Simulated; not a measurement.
**N: one candidate structure**

Aim: relax N from this start, structure listed in a database for this formula (Pa-3, No. 205), and see where it ends.

Computed with an electronic-structure code (DFT PBEsol, scalar-relativistic, plane waves, PAW, unless a step's input says otherwise).

## Step 1: The system as given

Symmetry: Pa-3, No. 205, cubic system. Conventional cell: a = 5.561 Å, b = 5.561 Å, c = 5.561 Å, α = 90.00°, β = 90.00°, γ = 90.00°. N (site symmetry 3) is surrounded by 1 N at 1.11 Å.

As a file:

```
N
1.0
     5.56052    0.00000    0.00000
     0.00000    5.56052    0.00000
     0.00000    0.00000    5.56052
N
8
Direct
  0.05740 0.05740 0.05740
  0.44260 0.94260 0.55740
  0.55740 0.44260 0.94260
  0.94260 0.55740 0.44260
  0.94260 0.94260 0.94260
  0.55740 0.05740 0.44260
  0.44260 0.55740 0.05740
  0.05740 0.44260 0.55740
```

This is candidate A: structure listed in a database for this formula (Pa-3, No. 205).

## Step 2: A first look at the start (candidate A)

Contents of input.yaml:

```yaml
crystal:
  lattice:
    - [5.56051766, 0.0, 0.0]
    - [0.0, 5.56051766, 0.0]
    - [0.0, 0.0, 5.56051766]
  atoms:
    - { symbol: "N", position: [0.05739733, 0.05739733, 0.05739733] }
    - { symbol: "N", position: [0.44260267, 0.94260267, 0.55739733] }
    - { symbol: "N", position: [0.55739733, 0.44260267, 0.94260267] }
    - { symbol: "N", position: [0.94260267, 0.55739733, 0.44260267] }
    - { symbol: "N", position: [0.94260267, 0.94260267, 0.94260267] }
    - { symbol: "N", position: [0.55739733, 0.05739733, 0.44260267] }
    - { symbol: "N", position: [0.44260267, 0.55739733, 0.05739733] }
    - { symbol: "N", position: [0.05739733, 0.44260267, 0.55739733] }
basis:
  ecutwfc: 420
kpoints:
  mp_grid: { grid: [4, 4, 4] }
hamiltonian:
  xc: pbesol
scf:
  occupations: { method: gaussian, width: 0.1 }
  lower_state_search: "off"
output:
  forces: true
  stress: true
  eigenvalues: true
```

What it wrote (excerpt; [...] marks lines left out):

```text
[...]
SCF converged after 6 iterations
Free energy (F): -3027.777264 eV
[...]
E sigma→0 (E₀):  -3027.777264 eV
Fermi energy:    -1.704034 eV
[...]
--- Forces (eV/Å), atoms counted from 1 ---
  atom   1  N     -0.50535974    -0.50535974    -0.50535974
  atom   2  N      0.50535974     0.50535974    -0.50535974
  atom   3  N     -0.50535974     0.50535974     0.50535974
  atom   4  N      0.50535974    -0.50535974     0.50535974
  atom   5  N      0.50535974     0.50535974     0.50535974
  atom   6  N     -0.50535974    -0.50535974     0.50535974
  atom   7  N      0.50535974    -0.50535974    -0.50535974
  atom   8  N     -0.50535974     0.50535974    -0.50535974
[...]
--- Stress (GPa, compression-positive) ---
       -0.711550      -0.000000       0.000000
       -0.000000      -0.711550       0.000000
        0.000000       0.000000      -0.711550
  P = ⅓ Tr σ = -0.7116 GPa (-7.116 kbar)
--- Band table (eV; the first three rows and the last of 11) ---
  k-point 0: bands = ["-23.4223", "-23.3538", "-23.3538", "-23.3538", "-8.9012", "-8.9012", "-8.9012", "-8.7030", "-7.0794", "-7.0794", "-7.0794", "-6.8747", "-6.8747", "-6.6808", "-6.6808", "-6.6808", "-6.3003", "-5.3537", "-5.3537", "-5.3537", "1.9150", "1.9150", "1.9150", "2.8118", [...]
[...]
```

Wall time 2.8 s (1 thread of an x86-64 CPU, shared host); peak memory 0.42 GiB.

Read-out: pressure -0.7 GPa, largest force 0.88 eV/Å, gap on this mesh 7.24 eV. Stress or forces are large, so a loose relaxation on a coarse mesh comes first.

## Step 3: Coarse relaxation (candidate A)

input.yaml, as its differences from that of step 2:

```diff
@@ -27 +27,6 @@
   eigenvalues: true
+relax:
+  adjacent_minimum: "off"
+  f_tol: 0.04
+  max_steps: 70
+  cell: { stress_tol: 0.4 }
```

What it wrote (excerpt; [...] marks lines left out):

```text
Warning: RAYON_NUM_THREADS=1 ignored (pool sized by the plan → 1); use --threads N
[...]
Pseudopotentials: kind: paw
Pseudopotential: N, paw, valence charge 5, recommended cutoff 420 eV (normal), N.paw
Functional definition: PBEsol
[...]
Crystal: 8 atoms, lattice volume = 171.928 Å³
Basis set: ecut = 420 eV, 3407 PW (Γ), exchange–correlation on 80×80×80 points (8 copies of the dense FFT grid, shifted against one another)
Bands: 28, of which v1, the nominal top of the filled ones, is band 20 counted from 1 (19 counted from 0)
Symmetry: 24 space group operations
Space group: Pa-3 (ITA 205), of the structure as read, at distance tolerance 5.6e-5 Å
k-points: 11 of 64
[...]
SCF iter   1: F=—  HF=-3027.774163 eV  |F-HF|=—  |Δ(HF+E_count)|=         —  Δρ=6.10e-3  dr2=5.67e-2  ethr=1.77e-3  ⟨swp⟩=5.0  Hψ=1311  notcnv=0
[...]
  F+E_penalty+E_count = -3027.81500580 eV   max|allowed force component| = 5.003e-3 eV/Å   (the final SCF, on the basis selected at the relaxed cell)
  cell:  # Å, volume = 183.1256 Å³
    - [5.678709527236097, -2.0543252740130515e-33, 0.0]
    - [-2.0543252740130515e-33, 5.678709527236097, 0.0]
    - [0.0, 0.0, 5.678709527236097]
  atoms:
    - { symbol: N, position: [0.05588704236610909, 0.05588704236610909, 0.05588704236610909] }
    - { symbol: N, position: [0.4441129576338908, 0.944112957633891, 0.5558870423661092] }
    - { symbol: N, position: [0.5558870423661092, 0.4441129576338908, 0.944112957633891] }
    - { symbol: N, position: [0.944112957633891, 0.5558870423661092, 0.4441129576338908] }
    - { symbol: N, position: [0.944112957633891, 0.944112957633891, 0.944112957633891] }
    - { symbol: N, position: [0.5558870423661092, 0.05588704236610909, 0.4441129576338908] }
    - { symbol: N, position: [0.4441129576338908, 0.5558870423661092, 0.05588704236610909] }
    - { symbol: N, position: [0.05588704236610909, 0.4441129576338908, 0.5558870423661092] }
```

It took 13 s on 1 thread of an x86-64 CPU, shared host; peak memory 0.45 GiB.

Relaxation path:

```
step  E - E(step 1) (eV/cell)  largest force component (eV/Å)  pressure (GPa)  volume (Å³)
   1                   0.0000                          0.5054           -0.71       171.93
   2                  -0.0034                          0.0828            0.28       180.83
   3                   0.0016                          0.0027           -0.01       183.13
   4                  -0.0377                          0.0050            0.32       183.13
```

Step 1 is the start. Step 4 repeats the geometry before it on a plane-wave basis chosen anew for that cell, so its energy need not be comparable with the rows above. The walk judges its steps with a correction for the finite basis (Pulay term) that this column leaves out, so accepted steps can climb here and lower ones be refused.

|  | before | after | change |
| --- | --- | --- | --- |
| a (Å) | 5.561 | 5.679 | +2.1 % |
| b (Å) | 5.561 | 5.679 | +2.1 % |
| c (Å) | 5.561 | 5.679 | +2.1 % |
| volume (Å³/atom) | 21.49 | 22.89 | +6.5 % |
| shortest distance (Å) | 1.106 | 1.099 | -0.6 % |
| space group (0.01 Å) | Pa-3 | Pa-3 | same |

Forces and stress were held to the start's 24 operations: a distortion of lower symmetry was not tested.

(Part 1 of 2 ends here.)
